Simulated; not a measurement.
# BaTi2Bi2O: guest atoms put in, part 3 of 3

Aim: for BaTi2Bi2O, relax the crystal and test it as a host for Zn.

DFT r2SCAN, scalar-relativistic, plane waves, PAW. The steps go on from the part before.

## Step 4: Variant: ecutrho_ratio 4, hubbard.sites [{species: Ti, l: d, u_eff: 2.0}], hubbard.double_counting amf, dr2_threshold 1.0e-11

The input, input.yaml:

```yaml
crystal:
  lattice:
    - [4.1346620414, 0.0, 0.0]
    - [0.0, 4.1346620414, 0.0]
    - [0.0, 0.0, 8.4667240734]
  atoms:
    - { symbol: Ba, position: [0.5, 0.5, 0.5] }
    - { symbol: Ti, position: [0.0, 0.5, 0.0], spin: 0.4 }
    - { symbol: Ti, position: [0.5, 0.0, 0.0], spin: 0.4 }
    - { symbol: Bi, position: [0.0, 0.0, 0.2478901436] }
    - { symbol: Bi, position: [0.0, 0.0, 0.7521098564] }
    - { symbol: O, position: [0.5, 0.5, 0.0] }
basis:
  ecutwfc: 500
  ecutrho_ratio: 4
kpoints:
  mp_grid: { grid: [8, 8, 4] }
hamiltonian:
  xc: r2scan
  hubbard: { sites: [{ species: Ti, l: d, u_eff: 2.0 }], double_counting: amf }
scf:
  occupations: { method: gaussian, width: 0.1 }
  convergence: { dr2_threshold: 1.0e-11 }
output:
  forces: true
  eigenvalues: true
  stress: true
magnetization:
  spin_polarized: true
```

Command:

```bash
> dft run input.yaml --threads 2 --pin off --max-ram 5120MiB --backend cpu --events-out ev --progress --plain --runs-dir out
```

Log:

```text
Warning: RAYON_NUM_THREADS=2 ignored (pool sized by the plan → 2); use --threads N
Ba: projections on atomic orbitals take those of the free atom [Kr 4d10] 5s2 5p6 6s2, of charge +0.00 (hamiltonian.pseudopotentials.projection_atoms); the dataset's partial waves leave at most 9.7e-6 of an orbital's norm unspanned inside its sphere
Ti: projections on atomic orbitals take those of the free atom [Ne] 3s2 3p6 3d2 4s2, of charge +0.00 (hamiltonian.pseudopotentials.projection_atoms); the dataset's partial waves leave at most 4.1e-7 of an orbital's norm unspanned inside its sphere
Bi: projections on atomic orbitals take those of the free atom [Xe 4f14] 5d10 6s2 6p3, of charge +0.00 (hamiltonian.pseudopotentials.projection_atoms); the dataset's partial waves leave at most 4.7e-5 of an orbital's norm unspanned inside its sphere
O: projections on atomic orbitals take those of the free atom [He] 2s2 2p4, of charge +0.00 (hamiltonian.pseudopotentials.projection_atoms); the dataset's partial waves leave at most 1.9e-8 of an orbital's norm unspanned inside its sphere
[... 12 set-up lines as earlier in the session ...]
Crystal: 6 atoms, lattice volume = 144.742 Å³
Basis set: ecut = 500 eV, 3719 PW (Γ), exchange–correlation on 128×128×256 points (64 copies of the dense FFT grid, shifted against one another)
Bands: 43, of which v1, the nominal top of the filled ones, is band 35 counted from 1 (34 counted from 0)
[... 2 set-up lines as earlier in the session ...]
Magnetic group: BNS 123.339 (UNI 999), of the structure as read, at distance tolerance 5.3e-5 Å
k-points: 45 of 256
[... 13 set-up lines as earlier in the session ...]
Initial density: superposition of atomic densities (chi_scale 0.1, normalization cell, long waves kept whole (reshape's long-wave potential 1.09 eV rms))
Starting moments: Σ|m| = 0.8 μB on 2 of 6 sites
[... 2 set-up lines as earlier in the session ...]
SCF iter   1: F=—  HF=-36386.207084 eV  |F-HF|=—  |Δ(HF+E_count)|=         —  Δρ=7.56e-2 (↑7.56e-2 ↓5.97e-2)  dr2=1.83e2  dr2_τ=2.32e-1  dr2_m=1.87e-1  M=0.061 μB ∫|m|=0.139 μB  β_m=0.30  ethr=3.10e-3  ⟨swp⟩=16.1  Hψ=26341  notcnv=0
preconditioner: auto → Kerker (q_TF=auto, 2.417 Å⁻¹)  [metal: Δε(μ)=0.007 eV  Ē_g=6.055 eV  σ=0.100 eV  W_gap=0.04  n_scr=38 (ndim 8)  ℏωp=15.1 eV  f_vac=0.000  D(μ)=2.96/eV (n_scr^D=16)]
spin=Collinear: Kerker preconditioning applied to the charge; magnetization (m = ρ↑ − ρ↓) channel mixes plain (no charge-response kernel on spin).
SCF iter   2: F=—  HF=-36374.207043 eV  |F-HF|=—  |Δ(HF+E_count)|=    1.20e1  Δρ=4.30e-2 (↑4.30e-2 ↓3.34e-2)  dr2=8.32e1  dr2_τ=4.29e-2  dr2_m=6.55e-2  M=0.171 μB ∫|m|=0.272 μB  β_m=0.30  ethr=3.10e-3  ⟨swp⟩=5.4  Hψ=9931  notcnv=0  defer=159  κ⁻¹=1.0e0(r=1)
SCF iter   3: F=—  HF=-36371.939430 eV  |F-HF|=—  |Δ(HF+E_count)|=    2.27e0  Δρ=5.69e-2 (↑5.64e-2 ↓5.69e-2)  dr2=2.86e1  dr2_τ=4.11e-1  dr2_m=5.86e-3  M=0.351 μB ∫|m|=0.522 μB  β_m=0.30  ethr=3.10e-3  ⟨swp⟩=11.1  Hψ=23453  notcnv=1  defer=168  κ⁻¹=1.7e-2(r=2)
SCF iter   4: F=—  HF=-36370.609459 eV  |F-HF|=—  |Δ(HF+E_count)|=    1.33e0  Δρ=3.03e-2 (↑2.93e-2 ↓3.03e-2)  dr2=5.61e0  dr2_τ=4.10e-2  dr2_m=4.54e-3  M=0.349 μB ∫|m|=0.503 μB  β_m=0.30  ethr=3.10e-3  ⟨swp⟩=6.1  Hψ=8816  notcnv=0  defer=152  κ⁻¹=1.2e-3(r=3)
SCF iter   5: F=—  HF=-36370.000814 eV  |F-HF|=—  |Δ(HF+E_count)|=   6.09e-1  Δρ=9.57e-3 (↑9.57e-3 ↓8.70e-3)  dr2=3.02e0  dr2_τ=3.21e-2  dr2_m=3.84e-3  M=0.470 μB ∫|m|=0.542 μB  β_m=1.00  ethr=3.10e-3  ⟨swp⟩=6.9  Hψ=11324  notcnv=0  defer=173  κ⁻¹=2.1e-4(r=4)
SCF iter   6: F=—  HF=-36369.824859 eV  |F-HF|=—  |Δ(HF+E_count)|=   1.76e-1  Δρ=4.67e-3 (↑4.52e-3 ↓4.67e-3)  dr2=1.22e-1  dr2_τ=3.37e-3  dr2_m=3.00e-3  M=0.559 μB ∫|m|=0.651 μB  β_m=1.00  ethr=3.10e-3  ⟨swp⟩=5.2  Hψ=6761  notcnv=0  defer=151  κ⁻¹=5.0e-5(r=5)
SCF iter   7: F=—  HF=-36369.910831 eV  |F-HF|=—  |Δ(HF+E_count)|=   8.60e-2  Δρ=5.56e-3 (↑5.56e-3 ↓3.52e-3)  dr2=4.63e-1  dr2_τ=1.30e-3  dr2_m=2.93e-3  M=0.625 μB ∫|m|=0.751 μB  β_m=1.00  ethr=1.75e-4  ⟨swp⟩=4.8  Hψ=8759  notcnv=0  defer=141  κ⁻¹=2.7e-5(r=6)
SCF iter   8: F=—  HF=-36369.914050 eV  |F-HF|=—  |Δ(HF+E_count)|=   3.22e-3  Δρ=4.02e-3 (↑4.02e-3 ↓1.72e-3)  dr2=1.06e-1  dr2_τ=3.62e-4  dr2_m=3.65e-3  M=0.736 μB ∫|m|=0.871 μB  β_m=1.00  ethr=1.75e-4  ⟨swp⟩=4.0  Hψ=5911  notcnv=0  defer=138  κ⁻¹=4.9e-6(r=7)
SCF iter   9: F=—  HF=-36369.926816 eV  |F-HF|=—  |Δ(HF+E_count)|=   1.28e-2  Δρ=2.98e-3 (↑2.98e-3 ↓1.46e-3)  dr2=1.72e-2  dr2_τ=3.88e-4  dr2_m=5.33e-3  M=0.887 μB ∫|m|=1.023 μB  β_m=1.00  ethr=1.52e-4  ⟨swp⟩=3.4  Hψ=5045  notcnv=0  defer=137  κ⁻¹=1.0e-6(r=8)
SCF iter  10: F=—  HF=-36369.947035 eV  |F-HF|=—  |Δ(HF+E_count)|=   2.02e-2  Δρ=2.73e-3 (↑1.75e-3 ↓2.73e-3)  dr2=8.27e-3  dr2_τ=4.11e-4  dr2_m=5.79e-3  M=1.049 μB ∫|m|=1.189 μB  β_m=1.00  ethr=2.46e-5  ⟨swp⟩=3.6  Hψ=8013  notcnv=0  defer=145  κ⁻¹=5.4e-7(r=8)
[... 10 lines left out ...]
spin-set hold released at iteration 19 (site moments' squared step at or under half its running peak, from the soft ceiling on): the magnetisation degrees of freedom join the quasi-Newton model from the next iteration; the mixer history was flushed
[... 11 lines left out ...]
SCF iter  31: F=—  HF=-36370.223023 eV  |F-HF|=—  |Δ(HF+E_count)|=   1.47e-7  Δρ=4.61e-6 (↑4.61e-6 ↓4.19e-6)  dr2=9.23e-8  dr2_τ=1.39e-9  dr2_m=5.72e-10  M=1.901 μB ∫|m|=2.269 μB  β_m=1.20  ethr=2.45e-10  ⟨swp⟩=2.1  Hψ=5314  notcnv=0  defer=162  κ⁻¹=1.5e-5(r=8)
SCF iter  32: F=—  HF=-36370.223023 eV  |F-HF|=—  |Δ(HF+E_count)|=   1.44e-7  Δρ=2.32e-6 (↑2.21e-6 ↓2.32e-6)  dr2=2.44e-8  dr2_τ=2.82e-10  dr2_m=1.06e-9  M=1.901 μB ∫|m|=2.269 μB  β_m=1.20  ethr=1.32e-10  ⟨swp⟩=2.3  Hψ=6906  notcnv=0  defer=162  κ⁻¹=2.0e-5(r=8)
SCF iter  33: F=—  HF=-36370.223023 eV  |F-HF|=—  |Δ(HF+E_count)|=   1.45e-8  Δρ=1.49e-6 (↑1.49e-6 ↓1.27e-6)  dr2=7.07e-9  dr2_τ=6.58e-11  dr2_m=2.09e-10  M=1.901 μB ∫|m|=2.269 μB  β_m=1.20  ethr=3.48e-11  ⟨swp⟩=2.5  Hψ=6720  notcnv=0  defer=162  κ⁻¹=4.4e-5(r=8)
SCF iter  34: F=—  HF=-36370.223023 eV  |F-HF|=—  |Δ(HF+E_count)|=   1.61e-9  Δρ=9.58e-7 (↑9.58e-7 ↓9.43e-7)  dr2=3.52e-9  dr2_τ=3.20e-11  dr2_m=6.15e-11  M=1.901 μB ∫|m|=2.269 μB  β_m=1.20  ethr=1.01e-11  ⟨swp⟩=2.1  Hψ=5490  notcnv=0  defer=162  κ⁻¹=4.1e-5(r=8)
SCF iter  35: F=—  HF=-36370.223023 eV  |F-HF|=—  |Δ(HF+E_count)|=   3.16e-9  Δρ=4.81e-7 (↑4.81e-7 ↓4.13e-7)  dr2=9.33e-10  dr2_τ=8.98e-12  dr2_m=5.40e-11  M=1.901 μB ∫|m|=2.269 μB  β_m=1.20  ethr=5.02e-12  ⟨swp⟩=2.5  Hψ=7048  notcnv=0  defer=163  κ⁻¹=3.2e-5(r=8)
SCF iter  36: F=—  HF=-36370.223023 eV  |F-HF|=—  |Δ(HF+E_count)|=   1.35e-9  Δρ=2.29e-7 (↑2.29e-7 ↓2.05e-7)  dr2=3.32e-10  dr2_τ=3.31e-12  dr2_m=1.03e-11  M=1.901 μB ∫|m|=2.269 μB  β_m=1.20  ethr=1.33e-12  ⟨swp⟩=2.1  Hψ=6882  notcnv=0  defer=162  κ⁻¹=5.5e-5(r=8)
SCF iter  37: F=—  HF=-36370.223023 eV  |F-HF|=—  |Δ(HF+E_count)|=  1.82e-10  Δρ=1.39e-7 (↑1.39e-7 ↓1.20e-7)  dr2=9.72e-11  dr2_τ=9.18e-13  dr2_m=1.05e-12  M=1.901 μB ∫|m|=2.269 μB  β_m=1.20  ethr=1.00e-12  ⟨swp⟩=2.0  Hψ=4431  notcnv=0  defer=162  κ⁻¹=2.3e-5(r=8)
SCF iter  38: F=—  HF=-36370.223023 eV  |F-HF|=—  |Δ(HF+E_count)|=  2.91e-11  Δρ=7.98e-8 (↑7.28e-8 ↓7.98e-8)  dr2=3.25e-11  dr2_τ=3.55e-13  dr2_m=5.06e-13  M=1.901 μB ∫|m|=2.269 μB  β_m=1.20  ethr=1.00e-12  ⟨swp⟩=1.6  Hψ=3955  notcnv=0  defer=162  κ⁻¹=1.2e-4(r=8)
SCF iter  39: F=—  HF=-36370.223023 eV  |F-HF|=—  |Δ(HF+E_count)|=  7.28e-12  Δρ=4.10e-8 (↑3.84e-8 ↓4.10e-8)  dr2=1.33e-11  dr2_τ=1.01e-13  dr2_m=1.61e-13  M=1.901 μB ∫|m|=2.269 μB  β_m=1.20  ethr=1.00e-12  ⟨swp⟩=1.0  Hψ=3758  notcnv=0  defer=163  κ⁻¹=4.6e-5(r=8)
SCF iter  40: F=-36370.223023 eV  HF=-36370.223023 eV  |F-HF|=7.28e-12  |Δ(HF+E_count)|=  1.46e-11  Δρ=2.36e-8 (↑2.36e-8 ↓2.16e-8)  dr2=2.80e-12  dr2_τ=3.00e-14  dr2_m=7.19e-14  M=1.901 μB ∫|m|=2.269 μB  ethr=1.00e-12  ⟨swp⟩=18.3  Hψ=26692  notcnv=0
SCF 1 converged in 40 iterations: F = -36370.223023 eV  dr2 = 2.80e-12
the search or the solves at the SCF's close seem to have found levels that the self-consistency loop had missed (the run counts 3). By its estimate they hold under 1e-12 electrons; where the run keeps them, the occupations were computed again with them
this state was not tested for a lower state beside it, because the mixer in use, unlike msr1, does not test its closes by its own steps (another_mixer; see scf.mixing.algorithm and scf.lower_state_search)
SCF converged after 40 iterations
Magnetization: 1.9013 μB (35.9506 up, 34.0494 down)
Absolute magnetization: 2.2706 μB (∫|ρ↑−ρ↓|, with the PAW one-centre terms)
Spin contamination: 0.1115 ħ² per cell (⟨S²⟩ above its minimum at these occupations)
Per-site moments (μB) at R_I (Å): [(-0.008708967561498861, 1.4932269651372325), (0.6496958478770702, 0.8527740460387501), (0.6496958478770699, 0.8527740460387501), (-0.03578343314483526, 1.2152233353221862), (-0.035783433144835244, 1.215223335322186), (-0.005123692040607631, 0.8527740460387501)]
Free energy (F): -36370.223023 eV
Harris-Foulkes:  -36370.223023 eV  (|F-HF|=7.28e-12)
Internal energy: -36370.217108 eV  (E = F + TS)
E sigma→0 (E₀):  -36370.220066 eV
Entropy (-TS):   -0.005915 eV (-0.986 meV/atom)
Fermi energy:    11.343644 eV
--- Per-component energies (eV) ---
  E_band       = -608.370049
  E_kinetic    = 1500.882269
  E_local      = -7013.332817  (includes V_loc(G=0)·N_el)
  E_nonlocal   = 1238.753415
  E_hartree    = 2737.382790
  E_xc         = -699.271406
  E_vxc        = -833.291141  (∫ρ·V_xc dr)
  E_hubbard    = -0.788993  (on-site DFT+U / exact-exchange correction)
  E_vhub       = -1.577985  (the Hubbard potential's part of the band-sum identity)
  E_paw        = -28906.243757  (= ΣΔE_a)
  E_vpaw       = -1028.366047  (= ΣTr[D̂ρ^β])
  E_aug_tail   = 0.000702  (compensation charges beyond the density's cutoff)
  E_vtau       = 53.796050  (kinetic-family band-sum trace: ∫τ·v_τ [+ j·A + Jᵃ·Aᵃ] dr)
  E_ewald      = -5228.881967
  E_core_change = 1.282655  (= ΣΔE_core)
  E_smearing   = -0.005915  (= −TS)
  E_closure    = 0.000000  (closes the sum)
  Σ components = -36370.223023   (vs F -36370.223023, Δ=0.00e0)
DFT+U double counting: amf (around mean field; hamiltonian.hubbard.double_counting)
--- Forces (eV/Å), atoms counted from 1 ---
  atom   1  Ba     0.00000000    -0.00000000    -0.00000000
  atom   2  Ti     0.00000000    -0.00000000     0.00000000
  atom   3  Ti     0.00000000    -0.00000000    -0.00000000
  atom   4  Bi    -0.00000000     0.00000000    -0.03953125
  atom   5  Bi     0.00000000     0.00000000     0.03953125
  atom   6  O      0.00000000    -0.00000000    -0.00000000
  max |Σ_I F_I| component: 5.96e-29 eV/Å
--- Stress (GPa, compression-positive) ---
        2.500542       0.000000      -0.000000
        0.000000       2.500542      -0.000000
       -0.000000      -0.000000       0.391964
  P = ⅓ Tr σ = 1.7977 GPa (17.977 kbar)
--- Band table (eV; the first three rows and the last of 90) ---
  k-point 0 ↑: bands = ["-48.5166", "-48.4319", "-23.9381", "-23.9381", "-23.7748", "-23.6954", "-23.5602", "-23.5602", "-18.1873", "-11.4479", "-11.4401", "-11.4395", "-11.4395", "-11.4377", "-11.4377", "-11.4230", "-11.4129", "-11.4119", "-11.3896", "-9.7367", "-3.1709", "-2.8227", "-2.8227", "-0.3264", "0.6105", "6.0782", "6.0782", "6.1679", "6.6323", "9.0728", "9.7565", "9.9423", "9.9423", "10.6178", "11.2548", "11.7281", "11.7281", "12.0715", "13.2237", "13.2724", "13.2724", "13.2834", "13.8700"]
  k-point 1 ↑: bands = ["-48.5166", "-48.4319", "-23.9381", "-23.9381", "-23.7748", "-23.6954", "-23.5601", "-23.5601", "-18.1873", "-11.4477", "-11.4423", "-11.4423", "-11.4403", "-11.4348", "-11.4348", "-11.4187", "-11.4128", "-11.4120", "-11.3939", "-9.7367", "-3.1762", "-2.8227", "-2.8227", "-0.2059", "0.4516", "6.0770", "6.0770", "6.3712", "6.6670", "9.0188", "9.7565", "10.0087", "10.0087", "10.5766", "10.6474", "11.5141", "11.5141", "11.9985", "13.2771", "13.3085", "13.3085", "13.7057", "14.1903"]
  k-point 2 ↑: bands = ["-48.5165", "-48.4319", "-23.9381", "-23.9381", "-23.7747", "-23.6955", "-23.5601", "-23.5601", "-18.1872", "-11.4475", "-11.4438", "-11.4438", "-11.4406", "-11.4334", "-11.4334", "-11.4126", "-11.4122", "-11.4116", "-11.4009", "-9.7368", "-3.1813", "-2.8227", "-2.8227", "0.0824", "0.1265", "6.0759", "6.0759", "6.5026", "6.8313", "8.8749", "9.7565", "10.0880", "10.0880", "10.1186", "10.6796", "11.3160", "11.3160", "11.9248", "13.2719", "13.3231", "13.3231", "13.9254", "14.3328"]
  k-point 44 ↓: bands = ["-47.5124", "-47.5124", "-23.6762", "-23.1145", "-22.5979", "-22.5979", "-22.5159", "-22.1252", "-18.1168", "-11.4501", "-11.4501", "-11.4431", "-11.4429", "-11.4429", "-11.4381", "-11.4040", "-11.4002", "-11.3861", "-11.3848", "-8.9110", "-3.2666", "-3.2666", "-2.8614", "0.6592", "0.8944", "4.1118", "4.1118", "5.7875", "7.9234", "7.9234", "8.2059", "9.0814", "9.0814", "9.7089", "12.2282", "12.2282", "13.3716", "13.4892", "13.5328", "14.0439", "14.0637", "14.0637", "14.5956"]
Occupation matrices written to <dir>
```

It took 58 s on 2 threads of Intel Xeon 6975P-C (Granite Rapids), shared host; peak memory 1.4 GiB.

| run | ending | energy change | pressure (GPa) | gap (eV) | abs. moment (μB) | force (eV/Å) | cycles | time |
| --- | --- | --- | --- | --- | --- | --- | --- | --- |
| step 3 | converged | 0 | 0.0 | 0.00 | 1.56 | 0.00 | - | 2.5 min |
| variant | converged | -84.4 meV/atom (U changed: no physical gain or loss) | 1.8 | 0.00 | 2.27 | 0.04 | 40 | 58 s |

Changing the Hubbard U and convergence setting moves the energy by -84.4 meV/atom, and the pressure goes from 0.0 to 1.8 GPa, the absolute moment goes from 1.56 to 2.27 μB and the largest force goes from 0.00 to 0.04 eV/Å. The U term adds an energy of its own, so the shift says nothing about which run is better. U shifts the shell's levels, filled ones down and empty ones up and enlarges the moments.

## Step 5: Case: 2 Zn put on empty site 1 in one host cell

The empty site lies 1.45 Å from the nearest host atom; the cell of 1 host cell is widened for the start only if the site is tight.

The cell holds 1 Ba, 2 Ti, 2 Bi, 1 O, 2 Zn: a = 4.548 Å, b = 4.548 Å, c = 9.313 Å, α = 90.00°, β = 90.00°, γ = 90.00°.

## Step 6: Probe: one point at the start

The input, input.yaml:

```yaml
crystal:
  lattice:
    - [4.5481282456, 0.0, 0.0]
    - [0.0, 4.5481282456, 0.0]
    - [0.0, 0.0, 9.3133964807]
  atoms:
    - { symbol: Ba, position: [0.5, 0.5, 0.5] }
    - { symbol: Ti, position: [1.0, 0.5, 0.0], spin: 0.47 }
    - { symbol: Ti, position: [0.5, 1.0, 0.0], spin: 0.47 }
    - { symbol: Bi, position: [1.0, 1.0, 0.2478901436] }
    - { symbol: Bi, position: [1.0, 0.0, 0.7521098564] }
    - { symbol: O, position: [0.5, 0.5, 0.0] }
    - { symbol: Zn, position: [0.5, 0.5, 0.1666666667] }
    - { symbol: Zn, position: [0.5, 0.5, 0.8333333333] }
basis:
  ecutwfc: 500
kpoints:
  mp_grid: { grid: [4, 4, 2] }
hamiltonian:
  xc: r2scan
scf:
  occupations: { method: gaussian, width: 0.1 }
  lower_state_search: "off"
output:
  forces: true
  stress: true
  eigenvalues: true
  populations: true
magnetization:
  spin_polarized: true
```

Command:

```bash
> dft run input.yaml --threads 2 --pin off --max-ram 5120MiB --backend cpu --events-out ev --progress --plain --runs-dir out
```

Log (excerpt; [...] marks lines left out):

```text
[...]
this state was not tested for a lower state beside it, because the mixer in use, unlike msr1, does not test its closes by its own steps (another_mixer; see scf.mixing.algorithm and scf.lower_state_search)
SCF converged after 30 iterations
Magnetization: 2.6235 μB (48.3117 up, 45.6883 down)
Absolute magnetization: 4.1201 μB (∫|ρ↑−ρ↓|, with the PAW one-centre terms)
[...]
  P = ⅓ Tr σ = 8.3180 GPa (83.180 kbar)
--- Band table (eV; the first three rows and the last of 24) ---
[...]
--- Löwdin populations: 8 sites ---
  site symbol       q [e]    m [muB]
     0     Ba      8.4462    -0.0022
     1     Ti     11.5379     1.6675
     2     Ti     11.5379     1.6675
     3     Bi     15.9808    -0.2176
     4     Bi     15.9808    -0.2176
     5      O      7.1715     0.0136
     6     Zn     11.0371    -0.0967
     7     Zn     11.0371    -0.0967
  spilling = 0.013517 (of n_electrons = 94.000000)
```

It took 29 s on 2 threads of Intel Xeon 6975P-C (Granite Rapids), shared host; peak memory 1.1 GiB.

## Step 7: Case: 1 Zn put on empty site 1 in a repeat of 2 host cells

The empty site lies 1.45 Å from the nearest host atom; the cell of 2 host cells is widened for the start only if the site is tight.

The cell holds 2 Ba, 4 Ti, 4 Bi, 2 O, 1 Zn: a = 9.000 Å, b = 4.500 Å, c = 9.215 Å, α = 90.00°, β = 90.00°, γ = 90.00°.

## Step 8: A first look at the start

The input, input.yaml:

```yaml
crystal:
  lattice:
    - [9.0001961561, 0.0, 0.0]
    - [0.0, 4.500098078, 0.0]
    - [0.0, 0.0, 9.215043055]
  atoms:
    - { symbol: Ba, position: [0.25, 0.5, 0.5] }
    - { symbol: Ba, position: [0.75, 0.5, 0.5] }
    - { symbol: Ti, position: [0.5, 0.5, 0.0], spin: 0.47 }
    - { symbol: Ti, position: [0.0, 0.5, 0.0], spin: 0.47 }
    - { symbol: Ti, position: [0.25, 0.0, 0.0], spin: 0.47 }
    - { symbol: Ti, position: [0.75, 0.0, 0.0], spin: 0.47 }
    - { symbol: Bi, position: [0.5, 0.0, 0.2478901436] }
    - { symbol: Bi, position: [0.0, 0.0, 0.2478901436] }
    - { symbol: Bi, position: [0.5, 0.0, 0.7521098564] }
    - { symbol: Bi, position: [0.0, 0.0, 0.7521098564] }
    - { symbol: O, position: [0.25, 0.5, 0.0] }
    - { symbol: O, position: [0.75, 0.5, 0.0] }
    - { symbol: Zn, position: [0.25, 0.5, 0.1666666667] }
basis:
  ecutwfc: 500
kpoints:
  mp_grid: { grid: [2, 4, 2] }
hamiltonian:
  xc: r2scan
scf:
  occupations: { method: gaussian, width: 0.1 }
  lower_state_search: "off"
output:
  forces: true
  stress: true
  eigenvalues: true
  populations: true
magnetization:
  spin_polarized: true
```

Command:

```bash
> dft run input.yaml --threads 2 --pin off --max-ram 5120MiB --backend cpu --events-out ev --progress --plain --runs-dir out
```

Log (excerpt; [...] marks lines left out):

```text
Warning: RAYON_NUM_THREADS=2 ignored (pool sized by the plan → 2); use --threads N
[...]
[... 4 set-up lines as earlier in the session ...]
[...]
  site symbol       q [e]    m [muB]
     0     Ba      8.4044     0.0073
     1     Ba      8.4205     0.0051
     2     Ti     11.2022     1.4400
     3     Ti     11.2022     1.4400
     4     Ti     11.2989     1.5206
     5     Ti     11.1097     1.3848
     6     Bi     16.0415    -0.1931
     7     Bi     16.0415    -0.1931
     8     Bi     16.0650    -0.2354
     9     Bi     16.0650    -0.2354
    10      O      7.0218    -0.0033
    11      O      6.8475    -0.0733
    12     Zn     10.9592    -0.0114
  spilling = 0.008689 (of n_electrons = 152.000000)
```

It took 1.8 min on 2 threads of Intel Xeon 6975P-C (Granite Rapids), shared host; peak memory 1.9 GiB.

## Step 9: What came out

This closing draws on all 3 parts. Changes of volume or cell count from the first structure of part 1.

| quantity | value |
| --- | --- |
| relaxed cell | a = 4.135 Å, b = 4.135 Å, c = 8.467 Å, α = 90.00°, β = 90.00°, γ = 90.00° |
| space group (0.01 Å) | P4/mmm (No. 123) |
| volume | 24.12 Å³/atom |
| formation energy (elements from runs with the same settings, not shown) | -1.40 eV/atom |
| total moment | 1.22 μB/cell |
| 2 Zn put on empty site 1 in one host cell | last run: coarse probe, converged |
| 1 Zn put on empty site 1 in a repeat of 2 host cells | last run: coarse probe, converged |
| step 4, run with ecutrho_ratio 4, hubbard.sites [{species: Ti, l: d, u_eff: 2.0}], hubbard.double_counting amf, dr2_threshold 1.0e-11 (against step 3) | -84.4 meV/atom; the pressure goes from 0.0 to 1.8 GPa; the absolute moment goes from 1.56 to 2.27 μB |

What this shows: Relaxation lowered the volume by 1.8 %. The shape changed too: the edges of the input's cell moved by +0.5, +0.5, -2.8 %. No energy is quoted for cases whose relaxation was not finished. The magnetic state reached may not be the lowest one. The runs treat Bi without spin-orbit coupling. The small moment in this metal comes from r2SCAN alone, which enlarges such moments; no other functional was run here.
